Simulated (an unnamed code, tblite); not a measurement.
# C₁₂H₈F₆IP: which spin state is lowest

Is the singlet the ground state of C₁₂H₈F₆IP? Other spin states are computed and compared level by level.

The runs use the unnamed code, Gaussian basis; as each input shows.

Plan: triplet, at the geometry of the singlet (GFN1-xTB, GFN2-xTB, PBE0-D4/def2-TZVP, PBE-D4/def2-TZVP); the singlet's energies come from earlier runs.

1 further run of the same task is left out (set aside as unsound or not needed).

### 1 The geometry

The geometry is that of the singlet, from an earlier relaxation (PBE-D4/def2-SVP).

28 atoms, charge 0, spin multiplicity 1.

Bond lengths: F1–P2 1.607 Å, P2–F3 1.612 Å, P2–F5 1.583 Å, P2–F6 1.617 Å, P2–F7 1.608 Å, F4–C15 1.372 Å, C8–C9 1.402 Å, C8–C13 1.402 Å, C8–H21 1.101 Å, C9–C10 1.399 Å, C9–H22 1.100 Å, C10–C11 1.412 Å, C10–H23 1.100 Å, C11–C12 1.412 Å, C11–C20 1.486 Å, C12–C13 1.403 Å, C12–I14 2.124 Å, C13–H24 1.099 Å and more. Angles: F1–P2–F3 88.5°, F1–P2–F5 100.1°, F1–P2–F6 160.5°, F1–P2–F7 88.6°, F3–P2–F5 100.0°, F3–P2–F6 87.8°, F3–P2–F7 159.7°, F5–P2–F6 99.4°, F5–P2–F7 100.3°, F6–P2–F7 88.2°, C9–C8–C13 120.1°, C9–C8–H21 120.5°, C13–C8–H21 119.4°, C8–C9–C10 119.7°, C8–C9–H22 120.4°, C10–C9–H22 119.9°, C9–C10–C11 121.5°, C9–C10–H23 120.3° and more.

I takes a core potential in the def2 sets. No spin-orbit coupling is included.

### 2 Triplet at the fixed geometry, GFN1-xTB

Tight binding, by tblite at 300 K electronic temperature and without a spin-polarisation term:

```python
tblite.interface.Calculator('GFN1-xTB', numbers, positions, charge=0, uhf=2).singlepoint()
```

Energy -1826.9930 eV.

### 3 Triplet at the fixed geometry, GFN2-xTB

Tight binding, by tblite at 300 K electronic temperature and without a spin-polarisation term:

```python
tblite.interface.Calculator('GFN2-xTB', numbers, positions, charge=0, uhf=2).singlepoint()
```

Energy -1756.3895 eV.

### 4 Triplet at the fixed geometry, PBE0-D4/def2-TZVP

in.yaml reads:

```yaml
crystal:
  periodic: [false, false, false]
  atoms:
    - {symbol: F, position_ang: [1.570223, 1.226925, 3.354564]}
    - {symbol: P, position_ang: [1.586626, -0.171126, 2.563234]}
    - {symbol: F, position_ang: [3.043615, 0.217219, 1.992718]}
    - {symbol: F, position_ang: [0.999608, 1.396987, 0.757781]}
    - {symbol: F, position_ang: [2.001907, -1.148898, 3.736316]}
    - {symbol: F, position_ang: [1.467939, -1.240526, 1.356654]}
    - {symbol: F, position_ang: [-0.014912, -0.223207, 2.699681]}
    - {symbol: C, position_ang: [-3.292064, -1.018376, 1.171664]}
    - {symbol: C, position_ang: [-2.380301, -1.946665, 0.648907]}
    - {symbol: C, position_ang: [-1.296161, -1.500227, -0.114617]}
    - {symbol: C, position_ang: [-1.093039, -0.126873, -0.373598]}
    - {symbol: C, position_ang: [-2.035804, 0.786734, 0.147344]}
    - {symbol: C, position_ang: [-3.125337, 0.350126, 0.916522]}
    - {symbol: I, position_ang: [-1.886832, 2.864620, -0.268867]}
    - {symbol: C, position_ang: [1.145248, 1.014884, -0.552012]}
    - {symbol: C, position_ang: [2.328074, 1.356698, -1.200685]}
    - {symbol: C, position_ang: [2.492259, 0.955949, -2.535412]}
    - {symbol: C, position_ang: [1.483218, 0.219186, -3.175084]}
    - {symbol: C, position_ang: [0.309458, -0.117724, -2.484912]}
    - {symbol: C, position_ang: [0.108642, 0.279394, -1.147226]}
    - {symbol: H, position_ang: [-4.144405, -1.354700, 1.781246]}
    - {symbol: H, position_ang: [-2.506906, -3.021774, 0.844749]}
    - {symbol: H, position_ang: [-0.557809, -2.217494, -0.502811]}
    - {symbol: H, position_ang: [-3.846275, 1.080035, 1.310631]}
    - {symbol: H, position_ang: [3.098438, 1.915416, -0.651922]}
    - {symbol: H, position_ang: [3.416856, 1.216808, -3.071316]}
    - {symbol: H, position_ang: [1.611254, -0.098030, -4.220448]}
    - {symbol: H, position_ang: [-0.483548, -0.695351, -2.983122]}
basis:
  gaussian: {orbitals: def2-TZVP, fitting: {mean_field: def2-universal-jkfit}}
magnetization: {spin_polarized: true, initial_magnetization: 2}
hamiltonian: {xc: pbe0, dispersion: d4}
scf: {omitted_lower_state_checks: [starts]}
output: {orbitals: {seedname: orbitals}}
```

Command:

```console
> dft run in.yaml --threads 2 --pin off --events-out ev --progress --plain --max-ram 32768MiB --backend cuda --devices 0, --max-vram 18GiB
```

The log of the run:

```text
Functional definition: PBE0
  name "PBE0"
  cite "Adamo & Barone, J. Chem. Phys. 110, 6158 (1999) doi:10.1063/1.478522"
  cite "Perdew, Burke & Ernzerhof, Phys. Rev. Lett. 77, 3865 (1996) doi:10.1103/PhysRevLett.77.3865"
  parent pbe
  parameter a = 0.25
  parameter kappa = 0.804
  parameter beta = 0.06672455060314922
  exchange = (1 - a)*pbe_x(kappa = kappa, mu = beta*pi^2/3) + a*exact_x
  correlation = pbe_c(beta = beta)
these checks for a lower state are left out or cut short: starts
1852 factors; integrals over basis functions are off by at most 1.6e0 eV
mean field evaluation 1: about -46207.8068 eV, gradient 8.5e1 eV
mean field evaluation 2: about -45953.9448 eV, gradient 2.2e2 eV
mean field evaluation 4: about -46226.6638 eV, gradient 5.1e1 eV
mean field evaluation 8: about -46243.1385 eV, gradient 3.1e0 eV
mean field evaluation 16: about -46243.5928 eV, gradient 1.3e0 eV
mean field -46243.99589865 eV, -1699.4355039692 hartree, gradient 1.4e-5 eV, S^2 2.057772; 0 other end points of the search recorded, 0 dependent functions left out
reference -46243.99594323 eV, -1699.4355056073 hartree; 88, 86 occupied and 605, 607 virtual orbitals, 1852 factors
Total energy: -46245.07289000 eV, -1699.4750826714 hartree
Checks for a lower state left out: starts
```

It took 14 s on 1 × H100 (card shared with other runs) with 2 threads of AMD EPYC 7R13, shared host; peak host memory 1.2 GiB.

From the report: HOMO -3.31 eV, LUMO -4.84 eV (over both spins; with the spin held, an empty level of the minority spin lies below the top filled one); ⟨S²⟩ 2.058 (pure: 2.00).

### 5 Triplet at the fixed geometry, PBE-D4/def2-TZVP

start.molden holds the orbitals of an earlier run on this state, given as this run's starting guess.

Edit in.yaml of step 4 so:

```diff
@@ -32,5 +32,5 @@
 basis:
-  gaussian: {orbitals: def2-TZVP, fitting: {mean_field: def2-universal-jkfit}}
+  gaussian: {orbitals: def2-TZVP, fitting: {mean_field: def2-universal-jkfit}, initial_orbitals: start.molden}
 magnetization: {spin_polarized: true, initial_magnetization: 2}
-hamiltonian: {xc: pbe0, dispersion: d4}
+hamiltonian: {xc: pbe, dispersion: d4}
 scf: {omitted_lower_state_checks: [starts]}
```

Same command.

The log of the run:

```text
Functional definition: PBE
  name "PBE"
  cite "Perdew, Burke & Ernzerhof, Phys. Rev. Lett. 77, 3865 (1996) doi:10.1103/PhysRevLett.77.3865"
  parent pbe
  parameter kappa = 0.804
  parameter beta = 0.06672455060314922
  exchange = pbe_x(kappa = kappa, mu = beta*pi^2/3)
  correlation = pbe_c(beta = beta)
these checks for a lower state are left out or cut short: starts
1852 factors; integrals over basis functions are off by at most 1.6e0 eV
mean field evaluation 1: about -46241.4505 eV, gradient 1.4e1 eV
mean field evaluation 2: about -46241.9531 eV, gradient 6.3e-1 eV
mean field evaluation 4: about -46242.0061 eV, gradient 5.4e-2 eV
mean field evaluation 8: about -46241.9950 eV, gradient 4.3e-3 eV
mean field evaluation 16: about -46241.9950 eV, gradient 1.0e-4 eV
mean field -46241.99504500 eV, -1699.3619739539 hartree, gradient 3.0e-6 eV, S^2 2.013733; 0 other end points of the search recorded, 0 dependent functions left out
reference -46241.99510629 eV, -1699.3619762061 hartree; 88, 86 occupied and 605, 607 virtual orbitals, 1852 factors
Total energy: -46243.22404857 eV, -1699.4071390019 hartree
Checks for a lower state left out: starts
```

Wall time 14 s (1 × H100 (card shared with other runs) with 2 threads of AMD EPYC 7R13, shared host); peak host memory 1.3 GiB.

HOMO -2.40 eV, LUMO -5.79 eV (over both spins; with the spin held, an empty level of the minority spin lies below the top filled one); ⟨S²⟩ 2.014 (pure: 2.00).

### 6 Triplet less singlet, vertical

The singlet's energies are those of its earlier runs, whose logs aren't repeated here.

```csv
level,"triplet less singlet, vertical (kcal/mol)",time
GFN1-xTB,+83.0,-
GFN2-xTB,+88.4,-
PBE-D4/def2-TZVP,+85.7,20 s
PBE0-D4/def2-TZVP,+88.9,21 s
```

Times add the two runs. Tight binding without a spin term can't rank spin states.

### 7 Outcome

| quantity | value |
| --- | --- |
| triplet less singlet, vertical, functionals in def2-TZVP | +85.7 (PBE-D4) to +88.9 kcal/mol (PBE0-D4) |

In words: All functionals put the triplet above the singlet, over a spread of 3.3 kcal/mol. The checks for a lower triplet were left out, so another state of that spin may lie lower. These are electronic energies, without zero-point motion, entropy or surroundings.
